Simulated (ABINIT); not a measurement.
# SiGe (P6_3mc) in ABINIT: relaxation of cell and atoms with PBEsol

Aim: the relaxation of cell and atoms of SiGe with PBEsol.

All numbers are computed with ABINIT 10.8.3 (patched build); they aren't measurements. Logs are shortened: lines on timing, memory, paths and dates and some standing lists are left out, and cuts for length are marked. The log counts tension as positive stress, the text compression.

## (1) Starting point

Symmetry: P6_3mc, No. 186, hexagonal system. Conventional cell: a = 3.904 Å, b = 3.904 Å, c = 6.451 Å, α = 90.00°, β = 90.00°, γ = 120.00°. Ge (site symmetry 3m) has 4 Si at 2.40 to 2.41 Å as nearest neighbours. Si (site symmetry 3m) is surrounded by 4 Ge at 2.40 to 2.41 Å.

The cell comes from a database or a generator and needn't be the stable form of this composition.

## (2) Relaxation of cell and atoms, PBEsol

run.abi

```
# Pseudopotentials
pp_dirpath "./"
pseudos "Ge.GGA_PBE-JTH.xml, Si.GGA_PBE-JTH.xml"

# Structure
acell 3*1.0
rprim
     7.3783436213     0.0000000000     0.0000000000
    -3.6891718106     6.3898330138     0.0000000000
     0.0000000000     0.0000000000    12.1902131594
ntypat 2
znucl 32 14
natom 4
typat 1 1 2 2
xred
     0.3333333333     0.6666666667     0.0003920000
     0.6666666667     0.3333333333     0.5003920000
     0.3333333333     0.6666666667     0.3746070000
     0.6666666667     0.3333333333     0.8746070000
chkprim 0
chksymtnons 0
tolsym 1.0e-6

# Plane-wave basis
ecut 22.0
pawecutdg 44.0
pawxcdev 0
pawovlp -1

# k points
kptopt 1
ngkpt 7 7 3
nshiftk 1
shiftk 0.0 0.0 0.0

# Exchange and correlation
ixc -116133

# Bands and occupations
nband 22
occopt 3
tsmear 0.05 eV

# SCF cycle
nstep 100
tolvrs 1.0e-9

# Output
iomode 3
prtwf 0
prtden 0
prteig 0
prtebands 0
prtvol 2

# Relaxation
ionmov 2
ntime 60
tolmxf 0.0001
optcell 2
dilatmx 1.08
ecutsm 0.5
```

Potentials or basis: JTH PAW PBE v2.0.

The run is started by

```bash
$ abinit run.abi > log 2>&1
```

run.abo:

```text
.Version 10.8.3 of ABINIT
 Symmetries : space group P6_3 m c (#186); Bravais hP (primitive hexag.)
================================================================================
 Values of the parameters that define the memory need of the present run
     intxc =       0    ionmov =       2      iscf =      17    lmnmax =      18
     lnmax =       6     mgfft =      60  mpssoang =       3    mqgrid =    3932
     natom =       4  nloc_mem =       2    nspden =       1   nspinor =       1
    nsppol =       1      nsym =      12    n1xccc =       1    ntypat =       2
    occopt =       3   xclevel =       2
       mpw =        3592          nfft =       77760          nkpt =          16
 PAW method is used; the additional fine FFT grid is defined by:
   mgfftf=        80    nfftf =    184320
================================================================================
================================================================================

--------------------------------------------------------------------------------
------------- Echo of variables that govern the present computation ------------
--------------------------------------------------------------------------------
 -outvars: echo values of preprocessed input variables --------
            acell      1.0000000000E+00  1.0000000000E+00  1.0000000000E+00 Bohr
              amu      7.26100000E+01  2.80855000E+01
          chkprim           0
      chksymtnons           0
          dilatmx      1.08000000E+00
             ecut      2.20000000E+01 Hartree
           ecutsm      5.00000000E-01 Hartree
           ionmov           2
              ixc     -116133
         kptrlatt        7    0    0      0    7    0      0    0    3
          kptrlen      3.65706395E+01
            natom           4
            nband          22
            ngfft          36      36      60
          ngfftdg          48      48      80
             nkpt          16
            nstep         100
             nsym          12
            ntime          60
           ntypat           2
           occopt           3
          optcell           2
        pawecutdg      4.40000000E+01 Hartree
          pawovlp     -1.0000000000E+00
         pawxcdev           0
           prtden           0
        prtebands           0
           prteig           0
           prtvol           2
            prtwf           0
            rprim      7.3783436213E+00  0.0000000000E+00  0.0000000000E+00
                      -3.6891718106E+00  6.3898330138E+00  0.0000000000E+00
                       0.0000000000E+00  0.0000000000E+00  1.2190213159E+01
          spgroup         186
           tolmxf      1.00000000E-04
           tolsym      1.00000000E-06
           tolvrs      1.00000000E-09
           tsmear      1.83746611E-03 Hartree
            typat      1  1  2  2
           useylm           1
[... 652 lines left out ...]
  -0.66633   -0.66629   -0.13352   -0.11169   -0.05330   -0.02919    0.05958    0.09142
   0.12341    0.15187    0.29390    0.31789    0.33450    0.41224
      occupation numbers for kpt#  16
   2.00000    2.00000    2.00000    2.00000    2.00000    2.00000    2.00000    2.00000
   2.00000    2.00000    2.00000    2.00000    2.00000    2.00000    2.00000    2.00000
   2.00000    2.00000   -0.00000    0.00000    0.00000    0.00000
 Total charge density [el/Bohr^3]
)     Maximum=    1.6408E+00  at reduced coord.    0.6667    0.3333    0.5000
)Next maximum=    1.6408E+00  at reduced coord.    0.3333    0.6667    0.0000
)     Minimum=   -2.8827E-02  at reduced coord.    0.3333    0.6667    0.3750
)Next minimum=   -2.8827E-02  at reduced coord.    0.6667    0.3333    0.8750
   Integrated=    3.6000E+01

--- !EnergyTerms
iteration_state     : {dtset: 1, itime: 3, icycle: 1, }
comment             : Components of total free energy in Hartree
kinetic             :  1.61220412853001E+01
hartree             :  4.96746388941933E+01
xc                  : -9.35197849051582E+00
Ewald energy        : -1.01369919924849E+02
psp_core            :  3.13933914102039E+00
local_psp           : -1.56153050362090E+02
PAW spherical_terms : -1.13288431255963E+00
internal            : -1.99071813769501E+02
'-kT*entropy'       : -2.83791839127553E-05
total_energy        : -1.99071842148685E+02
total_energy_eV     : -5.41702078740683E+03
...

--- !EnergyTermsDC
iteration_state     : {dtset: 1, itime: 3, icycle: 1, }
comment             : '"Double-counting" decomposition of free energy'
band_energy         : -1.29021133481958E+01
Ewald energy        : -1.01369919924849E+02
psp_core            :  3.13933914102039E+00
xc_dc               : -4.97587465132266E+01
PAW spherical_terms : -3.81803822997016E+01
internal            : -1.99071822944953E+02
'-kT*entropy'       : -2.83791839127553E-05
total_energy_dc     : -1.99071851324137E+02
total_energy_dc_eV  : -5.41702103708359E+03
...

--- !EnergyTermsWithPAWCore
iteration_state     : {dtset: 1, itime: 3, icycle: 1, }
comment             : 'Components of total free energy, including PAW core contributions'
Total energy        : -4.77396607387296E+03
Total energy DC     : -4.77396608304841E+03
Total energy (eV)   : -1.29906234761367E+05
Total energy DC (eV): -1.29906235011043E+05
...

 rms coord change=  4.8616E-05   atom, delta coord (reduced):
     1        0.000000000000      0.000000000000      0.000084204918
     2        0.000000000000      0.000000000000      0.000084204918
     3        0.000000000000      0.000000000000     -0.000084204918
     4        0.000000000000      0.000000000000     -0.000084204918

 Cartesian components of stress tensor (hartree/bohr^3)
  sigma(1 1)=  7.46734359E-07  sigma(3 2)=  0.00000000E+00
  sigma(2 2)=  7.46734524E-07  sigma(3 1)=  0.00000000E+00
  sigma(3 3)= -4.07322937E-07  sigma(2 1)= -4.28566390E-14

-Cartesian components of stress tensor (GPa)         [Pressure= -1.0652E-02 GPa]
- sigma(1 1)=  2.19696833E-02  sigma(3 2)=  0.00000000E+00
- sigma(2 2)=  2.19696882E-02  sigma(3 1)=  0.00000000E+00
- sigma(3 3)= -1.19838546E-02  sigma(2 1)= -1.26088585E-09

== END DATASET(S) ==============================================================
================================================================================

 -outvars: echo values of variables after computation  --------
            acell      7.3730704393E+00  7.3730704392E+00  1.2176626337E+01 Bohr
           etotal     -1.9907185132E+02
            fcart     -3.1041998832E-28 -2.2139072590E-28 -3.2693318708E-05
                       2.7389998970E-28  1.1596657071E-28 -3.2693318708E-05
                      -1.8259999313E-29  3.1627246557E-29  3.2693318708E-05
                       5.4779997939E-29  7.3796908633E-29  3.2693318708E-05
            rprim      1.0000000000E+00  0.0000000000E+00  0.0000000000E+00
                      -5.0000000000E-01  8.6602540378E-01  0.0000000000E+00
                       0.0000000000E+00  0.0000000000E+00  1.0000000000E+00
           strten      7.4673435856E-07  7.4673452429E-07 -4.0732293711E-07
                       0.0000000000E+00  0.0000000000E+00 -4.2856638994E-14
           xangst      1.7626401180E-11  2.2526249410E+00  3.0684707513E-03
                       1.9508304241E+00  1.1263124705E+00  3.2248650503E+00
                       1.7626401180E-11  2.2526249410E+00  2.4132725203E+00
                       1.9508304241E+00  1.1263124705E+00  5.6350690998E+00
             xred      3.3333333333E-01  6.6666666667E-01  4.7620491790E-04
                       6.6666666667E-01  3.3333333333E-01  5.0047620492E-01
                       3.3333333333E-01  6.6666666667E-01  3.7452279508E-01
                       6.6666666667E-01  3.3333333333E-01  8.7452279508E-01
 Calculation completed.
```

Wall time 7.3 min (1 thread of AMD EPYC, shared host); peak memory 0.18 GiB.

What came out:

| Quantity | Value |
| --- | --- |
| Free energy | -5417.0210 eV |
| Relaxed volume | 21.24 Å³/atom |
| Relaxed cell | a = 3.902 Å, b = 3.902 Å, c = 6.444 Å, α = 90.00°, β = 90.00°, γ = 120.00° |
| Space group after relaxing (to 0.05 Å) | P6_3mc (No. 186) |
| Energy gained by relaxing | 0.0 meV/atom |
| Ionic steps | 3 |
| Pressure after relaxing | 0.0 GPa |
| Band gap on the k mesh | 0.39 eV, indirect (least direct gap 0.40 eV) |
| Valence electrons inside the program's atomic spheres | Ge 12.45; Si 1.51 |

The path:
```csv
step,energy change (eV),largest force (eV/Å),pressure (GPa),volume (Å³)
1,0.0000,0.0145,-0.22,85.17
2,-0.0001,0.0100,-0.16,85.11
3,-0.0002,0.0017,-0.01,84.95
```

Final structure:
```xyz
4
Lattice="3.9017 0.0000 0.0000 -1.9508 3.3789 0.0000 0.0000 0.0000 6.4436" Properties=species:S:1:pos:R:3 pbc="T T T"
Ge    0.0000    2.2526    0.0031
Ge    1.9508    1.1263    3.2249
Si    0.0000    2.2526    2.4133
Si    1.9508    1.1263    5.6351
```

Levels at points of the mesh, in eV from the valence-band top:
```tsv
k point	band 14	band 15	band 16	band 17	band 18	band 19	band 20	band 21	band 22
(0.00, 0.00, 0.00)	-1.59	-1.59	-0.32	0.00	0.00	0.40	1.47	2.03	2.03
```

Caveat: the PAW data sets were made with another functional, which shifts forces and pressure a little; an odd mesh through Γ misses points on the zone boundary, where band edges often lie.
